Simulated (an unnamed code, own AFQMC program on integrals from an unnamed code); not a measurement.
**SiGeH3+ (singlet): AFQMC on the coupled-cluster ladder, cc-pVDZ**

How near does AFQMC come to the top of the ladder for SiGeH3+ (singlet)?

Method: cc-pVDZ, frozen cores; program: unnamed code, Gaussian basis, and an in-house AFQMC program on its integrals; all values are calculated.

The runs, in order: CCSD(T) on RHF; PBE (unrestricted); CCSDT(Q) on RHF; r2SCAN (unrestricted); CCSDTQ on RHF; PBE0 (unrestricted); CCSD(T) on RHF; B3LYP (unrestricted); CCSD(T) on RHF; wB97M-V (unrestricted); B2PLYP (unrestricted); PBE (unrestricted); r2SCAN (unrestricted); PBE0 (unrestricted); B3LYP (unrestricted); wB97M-V (unrestricted); B2PLYP (unrestricted); Phaseless AFQMC, CISD trial on RHF; UHF; CCSD(T) on UHF; CCSDT(Q) on UHF; CCSDTQ on UHF; Phaseless AFQMC, CISD trial on UHF.

3 further runs of the same task are left out: 3 that didn't finish.

### Step 1. The geometry

The geometry is a PBE0/def2-TZVP stationary point (not a proven minimum) of the parent state, kept for this charge and spin. No spin-orbit coupling is included. The filled d shell of Ge may be among the frozen orbitals whatever the setting's name suggests; the logs give the count.

5 atoms, charge 1, spin multiplicity 1.

Atoms are counted from 1 here; the program's logs count them from 0.

Bond lengths: Si1–Ge2 2.352 Å, Si1–H3 1.492 Å, Si1–H4 1.492 Å, Ge2–H5 1.595 Å. Angles: Ge2–Si1–H3 129.6°, Ge2–Si1–H4 123.5°, H3–Si1–H4 106.9°, Si1–Ge2–H5 86.6°.

### Step 2. CCSD(T) on RHF

in.yaml

```yaml
crystal:
  periodic: [false, false, false]
  atoms:
    - {symbol: Si, position_ang: [0.000000, 0.018056, 1.651607]}
    - {symbol: Ge, position_ang: [0.000000, -0.028376, -0.700224]}
    - {symbol: H, position_ang: [0.000000, 1.185718, 2.580640]}
    - {symbol: H, position_ang: [0.000000, -1.209392, 2.499223]}
    - {symbol: H, position_ang: [0.000000, 1.565561, -0.637062]}
basis:
  gaussian: {orbitals: cc-pVDZ}
total_charge: 1
magnetization: {spin_polarized: false}
correlation: {method: ccsd_t, electrons: outside_noble_gas, hamiltonian_folder: ham}
```

Command:

```bash
dft run in.yaml --threads 1 --pin off --events-out ev --progress --plain --max-ram 24576MiB --backend cuda --devices 0, --max-vram 18GiB
```

What it wrote, cut to the lines that bear on the results:

```text
Functional definition: HF
  name "HF"
  cite "Fock, Z. Phys. 61, 126 (1930) doi:10.1007/BF01340294"
  parent pbe
[...]
641 factors; integrals over basis functions are off by at most 1.4e-3 eV
[...]
mean field -64373.02380306 eV, -2365.6649911597 hartree, gradient 1.1e-6 eV, S^2 0.000000; 3 other end points of the search recorded, 0 dependent functions left out; unrestricted orbitals would lower it
determinant -64373.02380306 eV, -2365.6649911597 hartree, with singles and doubles -64378.24510874 eV, -2365.8568706046 hartree
determinant -64369.02495158 eV, -2365.5180360785 hartree, with singles and doubles -64375.01180093 eV, -2365.7380487341 hartree
19 core orbitals not correlated: weight in the atoms' cores, before any rotation towards them, 1.000 or more for the frozen orbitals, at most 0.000 for the correlated occupied ones
reference -64373.02380306 eV, -2365.6649911597 hartree; 5, 5 occupied and 36, 36 virtual orbitals, 641 factors
second order -4.06479460 eV of doubles, -0.00000000 eV of singles
cycle   1  -5.22139301 eV  change   -8.7e-5 eV  update   8.8e-4
[...]
cycle   7  -5.22149857 eV  change   -1.4e-6 eV  update   2.2e-6
perturbative correction -0.12828962 eV, -0.0047145564 hartree
Total energy: -64378.37359124 eV, -2365.8615922493 hartree
```

It took 8 s on 1 × NVIDIA H100 80GB HBM3 with 1 thread of AMD EPYC 7R13 (Zen 3), shared host; peak host memory 1.6 GiB.

From the report: correlation -5.3498 eV; T1 0.013; largest double amplitude 0.06.

This run also writes the integrals to the folder ham.

### Step 3. PBE (unrestricted)

Edit in.yaml of step 2 so:

```diff
@@ -11,3 +11,4 @@
 total_charge: 1
-magnetization: {spin_polarized: false}
-correlation: {method: ccsd_t, electrons: outside_noble_gas, hamiltonian_folder: ham}
+magnetization: {spin_polarized: true, initial_magnetization: 0}
+hamiltonian: {xc: {name: PBE}}
+output: {orbitals: {seedname: orbitals}}
```

Command:

```bash
dft run in.yaml --threads 1 --pin off --events-out ev --progress --plain --max-ram 8192MiB --backend cpu
```

What it wrote, cut to the lines that bear on the results:

```text
Functional definition: PBE
  name "PBE"
  cite "Perdew, Burke & Ernzerhof, Phys. Rev. Lett. 77, 3865 (1996) doi:10.1103/PhysRevLett.77.3865"
  parent pbe
[...]
787 factors; their error is unknown
[...]
mean field -64420.55390439 eV, -2367.4116901667 hartree, gradient 1.3e-5 eV, S^2 0.321252; 16 other end points of the search recorded, 0 dependent functions left out
reference -64420.55393684 eV, -2367.4116913591 hartree; 24, 24 occupied and 36, 36 virtual orbitals, 787 factors
Total energy: -64420.55393684 eV, -2367.4116913591 hartree
```

It took 9.5 s on 1 thread of AMD EPYC 7R13 (Zen 3), shared host; peak memory 1.6 GiB.

From the report: ⟨S²⟩ of the determinant 0.321 (pure singlet: 0.00).

### Step 4. CCSDT(Q) on RHF

Edit in.yaml of step 3 so:

```diff
@@ -11,4 +11,3 @@
 total_charge: 1
-magnetization: {spin_polarized: true, initial_magnetization: 0}
-hamiltonian: {xc: {name: PBE}}
-output: {orbitals: {seedname: orbitals}}
+magnetization: {spin_polarized: false}
+correlation: {method: ccsdt_q, electrons: outside_noble_gas}
```

Command:

```bash
dft run in.yaml --threads 1 --pin off --events-out ev --progress --plain --max-ram 24576MiB --backend cuda --devices 0, --max-vram 18GiB
```

What it wrote, cut to the lines that bear on the results:

```text
Functional definition: HF
  name "HF"
  cite "Fock, Z. Phys. 61, 126 (1930) doi:10.1007/BF01340294"
  parent pbe
[...]
1180 factors; integrals over basis functions are off by at most 1.8e-7 eV
[...]
mean field -64373.02387204 eV, -2365.6649936947 hartree, gradient 7.9e-7 eV, S^2 0.000000; 3 other end points of the search recorded, 0 dependent functions left out; unrestricted orbitals would lower it
[...]
reference -64373.02387204 eV, -2365.6649936947 hartree; 5, 5 occupied and 36, 36 virtual orbitals, 1180 factors
second order -4.06484491 eV of doubles, -0.00000000 eV of singles
cycle   1  -4.86986462 eV  change   -8.1e-1 eV  update   8.3e-2
[...]
cycle  20  -5.37979937 eV  change   -3.5e-7 eV  update   3.4e-7
perturbative correction -0.00685016 eV, -0.0002517389 hartree
Total energy: -64378.41052157 eV, -2365.8629494137 hartree
```

Wall time 9.5 s (1 × NVIDIA H100 80GB HBM3 with 1 thread of AMD EPYC 7R13 (Zen 3), shared host); peak host memory 1.6 GiB.

From the report: correlation -5.3866 eV; T1 0.014; largest double amplitude 0.08.

### Step 5. r2SCAN (unrestricted)

Edit in.yaml of step 4 so:

```diff
@@ -11,3 +11,3 @@
 total_charge: 1
-magnetization: {spin_polarized: false}
-correlation: {method: ccsdt_q, electrons: outside_noble_gas}
+magnetization: {spin_polarized: true, initial_magnetization: 0}
+hamiltonian: {xc: {name: r2SCAN}}
```

Command:

```bash
dft run in.yaml --threads 1 --pin off --events-out ev --progress --plain --max-ram 8192MiB --backend cpu
```

What it wrote, cut to the lines that bear on the results:

```text
Functional definition: r2SCAN
  name "r2SCAN"
  cite "Furness, Kaplan, Ning, Perdew & Sun, J. Phys. Chem. Lett. 11, 8208 (2020) doi:10.1021/acs.jpclett.0c02405"
  cite "Furness, Kaplan, Ning, Perdew & Sun, J. Phys. Chem. Lett. 11, 9248 (2020) doi:10.1021/acs.jpclett.0c03077"
  parent r2scan
[...]
787 factors; their error is unknown
[...]
mean field -64432.08090995 eV, -2367.8352998075 hartree, gradient 2.3e-5 eV, S^2 0.519105; 12 other end points of the search recorded, 0 dependent functions left out
reference -64432.08092115 eV, -2367.8353002192 hartree; 24, 24 occupied and 36, 36 virtual orbitals, 787 factors
Total energy: -64432.08092115 eV, -2367.8353002192 hartree
```

Run time: 20 s. Hardware: 1 thread of AMD EPYC 7R13 (Zen 3), shared host; peak memory 1.6 GiB.

From the report: ⟨S²⟩ of the determinant 0.519 (pure singlet: 0.00). The determinant is far from a pure spin state, so its energy mixes those of several spin states (harmless only where they are near-degenerate, as at dissociation).

### Step 6. CCSDTQ on RHF

Edit in.yaml of step 5 so:

```diff
@@ -11,3 +11,3 @@
 total_charge: 1
-magnetization: {spin_polarized: true, initial_magnetization: 0}
-hamiltonian: {xc: {name: r2SCAN}}
+magnetization: {spin_polarized: false}
+correlation: {method: ccsdtq, electrons: outside_noble_gas}
```

Command:

```bash
dft run in.yaml --threads 1 --pin off --events-out ev --progress --plain --max-ram 24576MiB --backend cuda --devices 0, --max-vram 18GiB
```

What it wrote, cut to the lines that bear on the results:

```text
Functional definition: HF
  name "HF"
  cite "Fock, Z. Phys. 61, 126 (1930) doi:10.1007/BF01340294"
  parent pbe
[...]
1180 factors; integrals over basis functions are off by at most 1.8e-7 eV
[...]
mean field -64373.02387204 eV, -2365.6649936947 hartree, gradient 7.9e-7 eV, S^2 0.000000; 3 other end points of the search recorded, 0 dependent functions left out; unrestricted orbitals would lower it
[...]
reference -64373.02387204 eV, -2365.6649936947 hartree; 5, 5 occupied and 36, 36 virtual orbitals, 1180 factors
second order -4.06484491 eV of doubles, -0.00000000 eV of singles
cycle   1  -4.86986462 eV  change   -8.1e-1 eV  update   8.3e-2
[...]
cycle  21  -5.38787434 eV  change   -1.5e-7 eV  update   6.9e-7
Total energy: -64378.41174638 eV, -2365.8629944246 hartree
```

It took 17 s on 1 × NVIDIA H100 80GB HBM3 with 1 thread of AMD EPYC 7R13 (Zen 3), shared host; peak host memory 1.6 GiB.

From the report: correlation -5.3879 eV; T1 0.014; largest double amplitude 0.08.

### Step 7. PBE0 (unrestricted)

Edit in.yaml of step 6 so:

```diff
@@ -11,3 +11,4 @@
 total_charge: 1
-magnetization: {spin_polarized: false}
-correlation: {method: ccsdtq, electrons: outside_noble_gas}
+magnetization: {spin_polarized: true, initial_magnetization: 0}
+hamiltonian: {xc: {name: PBE0}}
+output: {orbitals: {seedname: orbitals}}
```

Command:

```bash
dft run in.yaml --threads 1 --pin off --events-out ev --progress --plain --max-ram 8192MiB --backend cpu
```

What it wrote, cut to the lines that bear on the results:

```text
Functional definition: PBE0
  name "PBE0"
  cite "Adamo & Barone, J. Chem. Phys. 110, 6158 (1999) doi:10.1063/1.478522"
  cite "Perdew, Burke & Ernzerhof, Phys. Rev. Lett. 77, 3865 (1996) doi:10.1103/PhysRevLett.77.3865"
  parent pbe
[...]
641 factors; integrals over basis functions are off by at most 1.4e-3 eV
[...]
mean field -64422.81737086 eV, -2367.4948710251 hartree, gradient 3.3e-5 eV, S^2 0.283800; 6 other end points of the search recorded, 0 dependent functions left out
reference -64422.81739527 eV, -2367.4948719222 hartree; 24, 24 occupied and 36, 36 virtual orbitals, 641 factors
Total energy: -64422.81739527 eV, -2367.4948719222 hartree
```

Wall time 5.5 s (1 thread of AMD EPYC 7R13 (Zen 3), shared host); peak memory 1.6 GiB.

From the report: ⟨S²⟩ of the determinant 0.284 (pure singlet: 0.00).

### Step 8. CCSD(T) on RHF

Edit in.yaml of step 7 so:

```diff
@@ -9,6 +9,5 @@
 basis:
-  gaussian: {orbitals: cc-pVDZ}
+  gaussian: {orbitals: def2-TZVPP}
 total_charge: 1
-magnetization: {spin_polarized: true, initial_magnetization: 0}
-hamiltonian: {xc: {name: PBE0}}
-output: {orbitals: {seedname: orbitals}}
+magnetization: {spin_polarized: false}
+correlation: {method: ccsd_t, electrons: outside_noble_gas}
```

Command:

```bash
dft run in.yaml --threads 1 --pin off --events-out ev --progress --plain --max-ram 24576MiB --backend cuda --devices 0, --max-vram 18GiB
```

What it wrote, cut to the lines that bear on the results:

```text
Functional definition: HF
  name "HF"
  cite "Fock, Z. Phys. 61, 126 (1930) doi:10.1007/BF01340294"
  parent pbe
[...]
793 factors; integrals over basis functions are off by at most 1.1e-3 eV
[...]
mean field -64374.17436449 eV, -2365.7072735124 hartree, gradient 3.0e-6 eV, S^2 0.000000; 4 other end points of the search recorded, 0 dependent functions left out; unrestricted orbitals would lower it
[...]
reference -64374.17436449 eV, -2365.7072735124 hartree; 5, 5 occupied and 108, 108 virtual orbitals, 793 factors
second order -5.04867918 eV of doubles, -0.00000000 eV of singles
cycle   1  -6.14607304 eV  change   -3.7e-1 eV  update   2.3e-2
[...]
cycle   9  -6.15941205 eV  change    6.4e-7 eV  update   7.0e-6
perturbative correction -0.19503901 eV, -0.0071675516 hartree
Total energy: -64380.52881556 eV, -2365.9407952820 hartree
```

Run time: 6 s. Hardware: 1 × NVIDIA H100 80GB HBM3 with 1 thread of AMD EPYC 7R13 (Zen 3), shared host; peak host memory 1.6 GiB.

From the report: correlation -6.3545 eV; T1 0.013; largest double amplitude 0.06.

### Step 9. B3LYP (unrestricted)

Edit in.yaml of step 8 so:

```diff
@@ -9,5 +9,5 @@
 basis:
-  gaussian: {orbitals: def2-TZVPP}
+  gaussian: {orbitals: cc-pVDZ}
 total_charge: 1
-magnetization: {spin_polarized: false}
-correlation: {method: ccsd_t, electrons: outside_noble_gas}
+magnetization: {spin_polarized: true, initial_magnetization: 0}
+hamiltonian: {xc: {name: B3LYP}}
```

Command:

```bash
dft run in.yaml --threads 1 --pin off --events-out ev --progress --plain --max-ram 8192MiB --backend cpu
```

What it wrote, cut to the lines that bear on the results:

```text
Functional definition: B3LYP
  name "B3LYP"
  cite "Stephens, Devlin, Chabalowski & Frisch, J. Phys. Chem. 98, 11623 (1994) doi:10.1021/j100096a001"
  cite "Becke, Phys. Rev. A 38, 3098 (1988) doi:10.1103/PhysRevA.38.3098"
  cite "Lee, Yang & Parr, Phys. Rev. B 37, 785 (1988) doi:10.1103/PhysRevB.37.785"
  cite "Vosko, Wilk & Nusair, Can. J. Phys. 58, 1200 (1980) doi:10.1139/p80-159"
[...]
641 factors; integrals over basis functions are off by at most 1.4e-3 eV
[...]
mean field -64435.31034956 eV, -2367.9539795243 hartree, gradient 1.0e-5 eV, S^2 0.118170; 9 other end points of the search recorded, 0 dependent functions left out
reference -64435.31056871 eV, -2367.9539875781 hartree; 24, 24 occupied and 36, 36 virtual orbitals, 641 factors
Total energy: -64435.31056871 eV, -2367.9539875781 hartree
```

Wall time 7 s (1 thread of AMD EPYC 7R13 (Zen 3), shared host); peak memory 1.6 GiB.

From the report: ⟨S²⟩ of the determinant 0.118 (pure singlet: 0.00).

### Step 10. CCSD(T) on RHF

Edit in.yaml of step 9 so:

```diff
@@ -9,5 +9,5 @@
 basis:
-  gaussian: {orbitals: cc-pVDZ}
+  gaussian: {orbitals: "def2-QZVPP.json"}
 total_charge: 1
-magnetization: {spin_polarized: true, initial_magnetization: 0}
-hamiltonian: {xc: {name: B3LYP}}
+magnetization: {spin_polarized: false}
+correlation: {method: ccsd_t, electrons: outside_noble_gas}
```

Command:

```bash
dft run in.yaml --threads 1 --pin off --events-out ev --progress --plain --max-ram 24576MiB --backend cuda --devices 0, --max-vram 18GiB
```

What it wrote, cut to the lines that bear on the results:

```text
Functional definition: HF
  name "HF"
  cite "Fock, Z. Phys. 61, 126 (1930) doi:10.1007/BF01340294"
  parent pbe
[...]
1538 factors; integrals over basis functions are off by at most 1.0e-3 eV
[...]
mean field -64375.56084766 eV, -2365.7582258290 hartree, gradient 1.9e-6 eV, S^2 0.000000; 4 other end points of the search recorded, 0 dependent functions left out; unrestricted orbitals would lower it
[...]
reference -64375.56084766 eV, -2365.7582258290 hartree; 5, 5 occupied and 225, 225 virtual orbitals, 1538 factors
second order -5.40211528 eV of doubles, -0.00000000 eV of singles
cycle   1  -6.40129201 eV  change   -4.8e-1 eV  update   2.7e-2
[...]
cycle   9  -6.42323376 eV  change   -1.2e-6 eV  update   8.1e-6
perturbative correction -0.21589029 eV, -0.0079338217 hartree
Total energy: -64382.19997171 eV, -2366.0022091377 hartree
```

It took 6.5 s on 1 × NVIDIA H100 80GB HBM3 with 1 thread of AMD EPYC 7R13 (Zen 3), shared host; peak host memory 1.6 GiB.

From the report: correlation -6.6391 eV; T1 0.013; largest double amplitude 0.06.

### Step 11. wB97M-V (unrestricted)

Edit in.yaml of step 10 so:

```diff
@@ -9,5 +9,6 @@
 basis:
-  gaussian: {orbitals: "def2-QZVPP.json"}
+  gaussian: {orbitals: cc-pVDZ}
 total_charge: 1
-magnetization: {spin_polarized: false}
-correlation: {method: ccsd_t, electrons: outside_noble_gas}
+magnetization: {spin_polarized: true, initial_magnetization: 0}
+hamiltonian: {xc: {name: wB97M-V}}
+output: {orbitals: {seedname: orbitals}}
```

Command:

```bash
dft run in.yaml --threads 1 --pin off --events-out ev --progress --plain --max-ram 8192MiB --backend cpu
```

What it wrote, cut to the lines that bear on the results:

```text
Functional definition: wB97M-V
  name "wB97M-V"
  cite "Mardirossian & Head-Gordon, J. Chem. Phys. 144, 214110 (2016) doi:10.1063/1.4952647"
  cite "Becke, J. Chem. Phys. 107, 8554 (1997) doi:10.1063/1.475007"
  cite "Vydrov & Van Voorhis, J. Chem. Phys. 133, 244103 (2010) doi:10.1063/1.3521275"
  # Of w^i u^j: cxij and so on, Table III.
[...]
  gx(w, u) = 1 - cx + cx01*u + cx10*w
[...]
641 factors; integrals over basis functions are off by at most 1.4e-3 eV
203 factors; integrals over basis functions are off by at most 6.7e-6 eV
[...]
mean field -64429.51174013 eV, -2367.7408845583 hartree, gradient 9.5e-6 eV, S^2 0.000000; 2 other end points of the search recorded, 0 dependent functions left out
reference -64429.51177842 eV, -2367.7408859654 hartree; 24, 24 occupied and 36, 36 virtual orbitals, 641 factors
Total energy: -64429.51177842 eV, -2367.7408859654 hartree
```

Run time: 13 s. Hardware: 1 thread of AMD EPYC 7R13 (Zen 3), shared host; peak memory 1.6 GiB.

From the report: ⟨S²⟩ of the determinant 0.000 (pure singlet: 0.00).

### Step 12. B2PLYP (unrestricted)

Edit in.yaml of step 11 so:

```diff
@@ -12,3 +12,3 @@
 magnetization: {spin_polarized: true, initial_magnetization: 0}
-hamiltonian: {xc: {name: wB97M-V}}
-output: {orbitals: {seedname: orbitals}}
+hamiltonian: {xc: {name: B2PLYP}}
+correlation: {electrons: outside_noble_gas}
```

Same command.

What it wrote, cut to the lines that bear on the results:

```text
Functional definition: B2PLYP
  name "B2PLYP"
  cite "Grimme, J. Chem. Phys. 124, 034108 (2006) doi:10.1063/1.2148954"
  cite "Becke, Phys. Rev. A 38, 3098 (1988) doi:10.1103/PhysRevA.38.3098"
  cite "Lee, Yang & Parr, Phys. Rev. B 37, 785 (1988) doi:10.1103/PhysRevB.37.785"
[...]
641 factors; integrals over basis functions are off by at most 1.4e-3 eV
[...]
mean field -64417.11776811 eV, -2367.2854144874 hartree, gradient 5.1e-6 eV, S^2 0.247954; 6 other end points of the search recorded, 0 dependent functions left out
19 core orbitals not correlated: weight in the atoms' cores, before any rotation towards them, 0.999 or more for the frozen orbitals, at most 0.000 for the correlated occupied ones
reference -64417.11790736 eV, -2367.2854196049 hartree; 5, 5 occupied and 36, 36 virtual orbitals, 641 factors
second order -5.04706472 eV of doubles, -0.00000000 eV of singles
Total energy: -64418.48061484 eV, -2367.3354981809 hartree
```

It took 7 s on 1 thread of AMD EPYC 7R13 (Zen 3), shared host; peak memory 1.6 GiB.

From the report: ⟨S²⟩ of the determinant 0.248 (pure singlet: 0.00).

### Step 13. PBE (unrestricted)

Edit in.yaml of step 12 so:

```diff
@@ -9,6 +9,6 @@
 basis:
-  gaussian: {orbitals: cc-pVDZ}
+  gaussian: {orbitals: def2-TZVP}
 total_charge: 1
 magnetization: {spin_polarized: true, initial_magnetization: 0}
-hamiltonian: {xc: {name: B2PLYP}}
-correlation: {electrons: outside_noble_gas}
+hamiltonian: {xc: {name: PBE}}
+output: {orbitals: {seedname: orbitals}}
```

Same command.

What it wrote, cut to the lines that bear on the results:

```text
Functional definition: PBE
  name "PBE"
  cite "Perdew, Burke & Ernzerhof, Phys. Rev. Lett. 77, 3865 (1996) doi:10.1103/PhysRevLett.77.3865"
  parent pbe
[...]
742 factors; their error is unknown
[...]
mean field -64421.71967889 eV, -2367.4545315893 hartree, gradient 1.2e-5 eV, S^2 0.333191; 16 other end points of the search recorded, 0 dependent functions left out
reference -64421.71971678 eV, -2367.4545329817 hartree; 24, 24 occupied and 79, 79 virtual orbitals, 742 factors
Total energy: -64421.71971678 eV, -2367.4545329817 hartree
```

Wall time 17 s (1 thread of AMD EPYC 7R13 (Zen 3), shared host); peak memory 1.6 GiB.

From the report: ⟨S²⟩ of the determinant 0.333 (pure singlet: 0.00).

### Step 14. r2SCAN (unrestricted)

Edit in.yaml of step 13 so:

```diff
@@ -12,3 +12,2 @@
 magnetization: {spin_polarized: true, initial_magnetization: 0}
-hamiltonian: {xc: {name: PBE}}
-output: {orbitals: {seedname: orbitals}}
+hamiltonian: {xc: {name: r2SCAN}}
```

Same command.

What it wrote, cut to the lines that bear on the results:

```text
Functional definition: r2SCAN
  name "r2SCAN"
  cite "Furness, Kaplan, Ning, Perdew & Sun, J. Phys. Chem. Lett. 11, 8208 (2020) doi:10.1021/acs.jpclett.0c02405"
  cite "Furness, Kaplan, Ning, Perdew & Sun, J. Phys. Chem. Lett. 11, 9248 (2020) doi:10.1021/acs.jpclett.0c03077"
  parent r2scan
[...]
742 factors; their error is unknown
[...]
mean field -64433.27655386 eV, -2367.8792389110 hartree, gradient 3.5e-5 eV, S^2 0.547298; 12 other end points of the search recorded, 0 dependent functions left out
reference -64433.27656735 eV, -2367.8792394065 hartree; 24, 24 occupied and 79, 79 virtual orbitals, 742 factors
Total energy: -64433.27656735 eV, -2367.8792394065 hartree
```

It took 31 s on 1 thread of AMD EPYC 7R13 (Zen 3), shared host; peak memory 1.6 GiB.

From the report: ⟨S²⟩ of the determinant 0.547 (pure singlet: 0.00). The determinant is far from a pure spin state, so its energy mixes those of several spin states (harmless only where they are near-degenerate, as at dissociation).

### Step 15. PBE0 (unrestricted)

Edit in.yaml of step 14 so:

```diff
@@ -12,2 +12,3 @@
 magnetization: {spin_polarized: true, initial_magnetization: 0}
-hamiltonian: {xc: {name: r2SCAN}}
+hamiltonian: {xc: {name: PBE0}}
+output: {orbitals: {seedname: orbitals}}
```

Launched as before.

What it wrote, cut to the lines that bear on the results:

```text
Functional definition: PBE0
  name "PBE0"
  cite "Adamo & Barone, J. Chem. Phys. 110, 6158 (1999) doi:10.1063/1.478522"
  cite "Perdew, Burke & Ernzerhof, Phys. Rev. Lett. 77, 3865 (1996) doi:10.1103/PhysRevLett.77.3865"
  parent pbe
[...]
801 factors; their error is unknown
[...]
mean field -64423.91240770 eV, -2367.5351128866 hartree, gradient 1.4e-5 eV, S^2 0.308778; 5 other end points of the search recorded, 0 dependent functions left out
reference -64423.91243601 eV, -2367.5351139270 hartree; 24, 24 occupied and 79, 79 virtual orbitals, 801 factors
Total energy: -64423.91243601 eV, -2367.5351139270 hartree
```

Wall time 12 s (1 thread of AMD EPYC 7R13 (Zen 3), shared host); peak memory 1.6 GiB.

From the report: ⟨S²⟩ of the determinant 0.309 (pure singlet: 0.00).

(Part 1 of 2 ends here.)
